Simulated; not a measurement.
**Ge₂H₄ (singlet): one geometry, many settings at distance Ge1–Ge2 = 2.267 Å**

Aim: run Ge₂H₄ (singlet) at one geometry under a spread of methods and options, and see what each costs and gives.

Method: the settings change from run to run; program: unnamed code, Gaussian basis.

22 further runs of the same task are left out: 2 for a known fault of the program, 3 for a mislabelled method, 13 that didn't finish, 4 set aside as unsound or not needed.

## (1) The geometry

The geometry derives from a PBE0/def2-TZVP stationary point (not a proven minimum). One bond is set to the value named and the two fragments are kept rigid. No spin-orbit coupling is included. The filled d shell of Ge may be among the frozen orbitals whatever the setting's name suggests; the logs give the count.

6 atoms, charge 0, spin multiplicity 1.

Atoms are counted from 1 here; the program's logs count them from 0.

Bond lengths: Ge1–Ge2 2.267 Å, Ge1–H3 1.539 Å, Ge1–H4 1.539 Å, Ge2–H5 1.539 Å, Ge2–H6 1.539 Å. Angles: Ge2–Ge1–H3 116.8°, Ge2–Ge1–H4 116.8°, H3–Ge1–H4 109.5°, Ge1–Ge2–H5 116.8°, Ge1–Ge2–H6 116.8°, H5–Ge2–H6 109.5°.

## (2) CCSD on RHF/cc-pVDZ

in.yaml reads:

```yaml
crystal:
  periodic: [false, false, false]
  atoms:
    - {symbol: Ge, position_ang: [-0.048538, 0.000000, 1.132423]}
    - {symbol: Ge, position_ang: [0.048538, 0.000000, -1.132423]}
    - {symbol: H, position_ang: [0.475581, -1.257455, 1.849196]}
    - {symbol: H, position_ang: [0.475581, 1.257455, 1.849196]}
    - {symbol: H, position_ang: [-0.475581, -1.257455, -1.849196]}
    - {symbol: H, position_ang: [-0.475581, 1.257455, -1.849196]}
basis:
  gaussian: {orbitals: cc-pVDZ}
magnetization: {spin_polarized: false}
correlation: {method: ccsd, electrons: outside_noble_gas}
```

Launch:

```sh
> dft run in.yaml --threads 1 --pin off --events-out ev --progress --plain --max-ram 2393MiB
```

Output:

```text
Functional definition: HF
  name "HF"
  cite "Fock, Z. Phys. 61, 126 (1930) doi:10.1007/BF01340294"
  parent pbe
  exchange = exact_x
  correlation = 0
826 factors; integrals over basis functions are off by at most 8.6e-4 eV
mean field evaluation 1: about -113006.5651 eV, gradient 1.0e1 eV
mean field evaluation 2: about -113006.5697 eV, gradient 1.0e1 eV
mean field evaluation 4: about -113007.2461 eV, gradient 5.6e-1 eV
mean field evaluation 8: about -113007.2473 eV, gradient 3.8e-5 eV
mean field evaluation 16: about -113007.2470 eV, gradient 1.5e-1 eV
mean field -113007.24732026 eV, -4152.9397399562 hartree, gradient 1.4e-6 eV, S^2 0.000000; 0 other end points of the search recorded, 0 dependent functions left out; unrestricted orbitals would lower it
28 core orbitals not correlated: weight in the atoms' cores, before any rotation towards them, 0.999 or more for the frozen orbitals, at most 0.000 for the correlated occupied ones
reference -113007.24732026 eV, -4152.9397399562 hartree; 6, 6 occupied and 40, 40 virtual orbitals, 826 factors
second order -5.21226170 eV of doubles, -0.00000000 eV of singles
cycle   1  -5.99249414 eV  change   -7.8e-1 eV  update   8.5e-2
cycle   2  -6.32939137 eV  change   -3.4e-1 eV  update   3.6e-2
cycle   3  -6.36366759 eV  change   -3.4e-2 eV  update   1.3e-2
cycle   4  -6.35983606 eV  change    3.8e-3 eV  update   5.1e-3
cycle   5  -6.35875371 eV  change    1.1e-3 eV  update   1.3e-3
cycle   6  -6.35868188 eV  change    7.2e-5 eV  update   4.4e-4
cycle   7  -6.35880220 eV  change   -1.2e-4 eV  update   1.7e-4
cycle   8  -6.35883011 eV  change   -2.8e-5 eV  update   6.0e-5
cycle   9  -6.35880873 eV  change    2.1e-5 eV  update   1.8e-5
cycle  10  -6.35881022 eV  change   -1.5e-6 eV  update   5.7e-6
Total energy: -113013.60613048 eV, -4153.1734219217 hartree
```

It took 2.2 s on 1 thread of Arm Neoverse V1, shared host.

From the report: correlation -6.3588 eV; T1 0.018; largest double amplitude 0.20.

## (3) CCSD(T) on RHF/cc-pVDZ

Changes to in.yaml since step 2:

```diff
@@ -12,2 +12,3 @@
 magnetization: {spin_polarized: false}
-correlation: {method: ccsd, electrons: outside_noble_gas}
+correlation: {method: ccsd_t, electrons: outside_noble_gas}
+scf: {lower_state_search: off}
```

Launched as before.

Output, cut to the lines that bear on the results:

```text
Functional definition: HF
  name "HF"
  cite "Fock, Z. Phys. 61, 126 (1930) doi:10.1007/BF01340294"
  parent pbe
[...]
826 factors; integrals over basis functions are off by at most 8.6e-4 eV
[...]
mean field -113007.24732026 eV, -4152.9397399562 hartree, gradient 1.4e-6 eV, S^2 0.000000; 0 other end points of the search recorded, 0 dependent functions left out
28 core orbitals not correlated: weight in the atoms' cores, before any rotation towards them, 0.999 or more for the frozen orbitals, at most 0.000 for the correlated occupied ones
reference -113007.24732026 eV, -4152.9397399562 hartree; 6, 6 occupied and 40, 40 virtual orbitals, 826 factors
second order -5.21226170 eV of doubles, -0.00000000 eV of singles
cycle   1  -5.99249414 eV  change   -7.8e-1 eV  update   8.5e-2
[...]
cycle  10  -6.35881022 eV  change   -1.5e-6 eV  update   5.7e-6
perturbative correction -0.23848508 eV, -0.0087641651 hartree
Total energy: -113013.84461557 eV, -4153.1821860868 hartree
Checks for a lower state left out: stability, starts, cluster_reference, orbital_swaps, neighbouring_geometries, increment
```

Run time: 1.5 s. Hardware: 1 thread of Arm Neoverse V1, shared host.

From the report: correlation -6.5973 eV; T1 0.018; largest double amplitude 0.20.

## (4) MRCISD+Q(4,4)/STO-3G

Changes to in.yaml since step 3:

```diff
@@ -10,5 +10,4 @@
 basis:
-  gaussian: {orbitals: cc-pVDZ}
-magnetization: {spin_polarized: false}
-correlation: {method: ccsd_t, electrons: outside_noble_gas}
-scf: {lower_state_search: off}
+  gaussian: {orbitals: STO-3G}
+correlation: {method: fic_mrcisd_q, electrons: outside_noble_gas, active_space: {window: {electrons: 4, orbitals: 4}}}
+accuracy: high
```

Same command.

Output, cut to the lines that bear on the results:

```text
Functional definition: HF
  name "HF"
  cite "Fock, Z. Phys. 61, 126 (1930) doi:10.1007/BF01340294"
  parent pbe
[...]
569 factors; integrals over basis functions are off by at most 9.9e-9 eV
[...]
mean field -111723.63778218 eV, -4105.7679594935 hartree, gradient 1.2e-8 eV, S^2 0.000000; 0 other end points of the search recorded, 0 dependent functions left out; unrestricted orbitals would lower it
reference -111723.63778218 eV, -4105.7679594935 hartree; 34, 34 occupied and 6, 6 virtual orbitals, 569 factors
state -111725.12467339 eV, -4105.8226017377 hartree
contracted CI cycle   1: correlation 0.00000000 eV, 0.0000000000 hartree, residual 8.23e0 eV
contracted CI cycle   2: correlation -1.89814124 eV, -0.0697554040 hartree, residual 1.47e0 eV
contracted CI cycle   3: correlation -1.95346959 eV, -0.0717886832 hartree, residual 2.84e-1 eV
contracted CI cycle   4: correlation -1.95556306 eV, -0.0718656170 hartree, residual 7.25e-2 eV
contracted CI cycle   5: correlation -1.95570334 eV, -0.0718707722 hartree, residual 1.97e-2 eV
contracted CI cycle   6: correlation -1.95571307 eV, -0.0718711296 hartree, residual 4.76e-3 eV
contracted CI cycle   7: correlation -1.95571366 eV, -0.0718711514 hartree, residual 1.37e-3 eV
contracted CI cycle   8: correlation -1.95571371 eV, -0.0718711531 hartree, residual 3.84e-4 eV
contracted CI cycle   9: correlation -1.95571371 eV, -0.0718711532 hartree, residual 9.41e-5 eV
contracted CI cycle  10: correlation -1.95571371 eV, -0.0718711532 hartree, residual 2.44e-5 eV
contracted CI cycle  11: correlation -1.95571371 eV, -0.0718711532 hartree, residual 5.68e-6 eV
state -111725.12467339 eV, -4105.8226017377 hartree; corrected -111727.19619040 eV, -4105.8987285835 hartree
Total energy: -111727.19619040 eV, -4105.8987285835 hartree
```

Run time: 1.9 s. Hardware: 1 thread of Arm Neoverse V1, shared host.

From the report: 20 determinants; active occupations 1.98, 1.77, 0.23, 0.02.

## (5) HF/cc-pVDZ

Changes to in.yaml since step 4:

```diff
@@ -10,4 +10,6 @@
 basis:
-  gaussian: {orbitals: STO-3G}
-correlation: {method: fic_mrcisd_q, electrons: outside_noble_gas, active_space: {window: {electrons: 4, orbitals: 4}}}
+  gaussian: {orbitals: cc-pVDZ}
+magnetization: {spin_polarized: true, initial_magnetization: 0}
+hamiltonian: {xc: hf}
 accuracy: high
+output: {orbitals: {seedname: orbitals}}
```

Launched as before.

Output:

```text
Functional definition: HF
  name "HF"
  cite "Fock, Z. Phys. 61, 126 (1930) doi:10.1007/BF01340294"
  parent pbe
  exchange = exact_x
  correlation = 0
1632 factors; integrals over basis functions are off by at most 4.4e-9 eV
mean field evaluation 1: about -113006.5579 eV, gradient 7.4e0 eV
mean field evaluation 2: about -113006.5685 eV, gradient 7.4e0 eV
mean field evaluation 4: about -113007.2463 eV, gradient 4.0e-1 eV
mean field evaluation 8: about -113007.2475 eV, gradient 6.2e-7 eV
mean field evaluation 16: about -113007.2475 eV, gradient 2.3e-4 eV
mean field evaluation 32: about -113007.5392 eV, gradient 1.7e-4 eV
mean field -113007.53918542 eV, -4152.9504658031 hartree, gradient 2.3e-8 eV, S^2 0.609374; 3 other end points of the search recorded, 0 dependent functions left out
reference -113007.53918542 eV, -4152.9504658031 hartree; 34, 34 occupied and 40, 40 virtual orbitals, 1632 factors
Total energy: -113007.53918542 eV, -4152.9504658031 hartree
```

It took 9.5 s on 1 thread of Arm Neoverse V1, shared host.

From the report: ⟨S²⟩ of the determinant 0.609 (pure singlet: 0.00). The determinant is far from a pure spin state, so its energy mixes those of several spin states (harmless only where they are near-degenerate, as at dissociation).

## (6) CCSD(T) on RHF/def2-SVPD

Changes to in.yaml since step 5:

```diff
@@ -10,6 +10,8 @@
 basis:
-  gaussian: {orbitals: cc-pVDZ}
-magnetization: {spin_polarized: true, initial_magnetization: 0}
-hamiltonian: {xc: hf}
+  gaussian: {orbitals: def2-SVPD}
+magnetization: {spin_polarized: false}
+hamiltonian: {pseudopotentials: {relativity: none}}
+correlation: {method: ccsd_t, electrons: outside_noble_gas}
 accuracy: high
-output: {orbitals: {seedname: orbitals}}
+scf: {lower_state_search: off}
+output: {forces: true}
```

The command is unchanged.

Output, cut to the lines that bear on the results:

```text
Functional definition: HF
  name "HF"
  cite "Fock, Z. Phys. 61, 126 (1930) doi:10.1007/BF01340294"
  parent pbe
[...]
2111 factors; integrals over basis functions are off by at most 4.4e-9 eV
[...]
mean field -112994.71919279 eV, -4152.4793397633 hartree, gradient 8.4e-9 eV, S^2 0.000000; 0 other end points of the search recorded, 0 dependent functions left out; unrestricted orbitals would lower it
28 core orbitals not correlated: weight in the atoms' cores, before any rotation towards them, 1.000 or more for the frozen orbitals, at most 0.000 for the correlated occupied ones
reference -112994.71919279 eV, -4152.4793397633 hartree; 6, 6 occupied and 74, 74 virtual orbitals, 2111 factors
second order -5.46370361 eV of doubles, -0.00000000 eV of singles
cycle   1  -6.24155877 eV  change   -7.8e-1 eV  update   8.5e-2
[...]
cycle  25  -6.60516597 eV  change   3.8e-10 eV  update  5.3e-10
perturbative correction -0.27115980 eV, -0.0099649387 hartree
[...]
Total energy: -113001.59551855 eV, -4152.7320400742 hartree
Atom 0 at    -0.048538     0.000000     1.132423 Å, force    -0.060828    -0.000000     0.637765 eV/Å
Atom 1 at     0.048538     0.000000    -1.132423 Å, force     0.060828     0.000000    -0.637765 eV/Å
Atom 2 at     0.475581    -1.257455     1.849196 Å, force     0.022883    -0.091758     0.049100 eV/Å
Atom 3 at     0.475581     1.257455     1.849196 Å, force     0.022883     0.091758     0.049100 eV/Å
Atom 4 at    -0.475581    -1.257455    -1.849196 Å, force    -0.022883    -0.091758    -0.049100 eV/Å
Atom 5 at    -0.475581     1.257455    -1.849196 Å, force    -0.022883     0.091758    -0.049100 eV/Å
Dipole moment:    -0.000000     0.000000     0.000000 e Å
Checks for a lower state left out: starts, cluster_reference, orbital_swaps, neighbouring_geometries, increment
```

It took 43 s on 1 thread of Arm Neoverse V1, shared host; peak memory 0.83 GiB.

From the report: correlation -6.8763 eV; T1 0.019; largest double amplitude 0.18.

## (7) CCSDT(Q) on RHF/STO-3G

Changes to in.yaml since step 6:

```diff
@@ -10,8 +10,5 @@
 basis:
-  gaussian: {orbitals: def2-SVPD}
+  gaussian: {orbitals: STO-3G}
 magnetization: {spin_polarized: false}
-hamiltonian: {pseudopotentials: {relativity: none}}
-correlation: {method: ccsd_t, electrons: outside_noble_gas}
-accuracy: high
-scf: {lower_state_search: off}
+correlation: {method: ccsdt_q, electrons: valence}
 output: {forces: true}
```

The command is unchanged.

Output, cut to the lines that bear on the results:

```text
Functional definition: HF
  name "HF"
  cite "Fock, Z. Phys. 61, 126 (1930) doi:10.1007/BF01340294"
  parent pbe
[...]
531 factors; integrals over basis functions are off by at most 3.3e-8 eV
[...]
mean field -111723.63778211 eV, -4105.7679594911 hartree, gradient 2.0e-6 eV, S^2 0.000000; 0 other end points of the search recorded, 0 dependent functions left out; unrestricted orbitals would lower it
[...]
18 core orbitals not correlated: weight in the atoms' cores, before any rotation towards them, 1.000 or more for the frozen orbitals, at most 0.000 for the correlated occupied ones
reference -111723.63778211 eV, -4105.7679594911 hartree; 16, 16 occupied and 6, 6 virtual orbitals, 531 factors
second order -2.45743452 eV of doubles, -0.00000000 eV of singles
cycle   1  -3.10898341 eV  change   -6.6e-1 eV  update   1.0e-1
[...]
cycle  16  -3.70286905 eV  change   -1.5e-7 eV  update   2.0e-6
perturbative correction -0.00597443 eV, -0.0002195563 hartree
WARN: these amplitudes may be one of several solutions (largest doubles amplitude 0.34, level shift 0.05 eV)
[...]
Total energy: -111727.34662559 eV, -4105.9042569751 hartree
Atom 0 at    -0.048538     0.000000     1.132423 Å, force     1.002525     0.000000    -0.372634 eV/Å
Atom 1 at     0.048538     0.000000    -1.132423 Å, force    -1.002525     0.000000     0.372634 eV/Å
Atom 2 at     0.475581    -1.257455     1.849196 Å, force    -0.483766     1.303526    -0.706464 eV/Å
Atom 3 at     0.475581     1.257455     1.849196 Å, force    -0.483766    -1.303526    -0.706464 eV/Å
Atom 4 at    -0.475581    -1.257455    -1.849196 Å, force     0.483766     1.303526     0.706464 eV/Å
Atom 5 at    -0.475581     1.257455    -1.849196 Å, force     0.483766    -1.303526     0.706464 eV/Å
Dipole moment:     0.000000     0.000000    -0.000000 e Å
```

Run time: 1.8 min. Hardware: 1 thread of Arm Neoverse V1, shared host; peak memory 0.9 GiB.

From the report: correlation -3.7088 eV; T1 0.012; largest double amplitude 0.34. The report flags that the cluster equations may have other roots.

## (8) The runs in one table

Where basis and cores are those of an earlier RCCSDT(Q)/cc-pVDZ run (-113013.8989 eV), and the state is the same kind, the miss against it is given. † marks a result that the program doubts.

```csv
level,correlated,functions,energy (eV),from RCCSDT(Q) (meV),time
CCSD on RHF/cc-pVDZ,outside noble gas,74,-113013.6061,292.7,2.2 s
CCSD(T) on RHF/cc-pVDZ,outside noble gas,74,-113013.8446,54.2,1.5 s
"MRCISD+Q(4,4)/STO-3G",outside noble gas,40,-111727.1962,,1.9 s
HF/cc-pVDZ,,74,-113007.5392,6359.7,9.5 s
CCSD(T) on RHF/def2-SVPD,outside noble gas,108,-113001.5955,,43 s
CCSDT(Q) on RHF/STO-3G †,valence,40,-111727.3466,,1.8 min
```

## (9) Outcome

| quantity | value |
| --- | --- |
| runs | 6 |
| quickest | CCSD(T) on RHF/cc-pVDZ, 1.5 s |
| slowest | CCSDT(Q) on RHF/STO-3G †, 1.8 min |

Total energies in different bases, with other cores or another treatment of relativity can't be set against each other. CCSDT(Q) on RHF/STO-3G † took 70 times as long as CCSD(T) on RHF/cc-pVDZ; the jobs differ in more than the method. Among the correlated runs with a miss given, it spans +54 to +293 meV. Hartree-Fock, CASSCF and CASCI lack dynamic correlation by design.
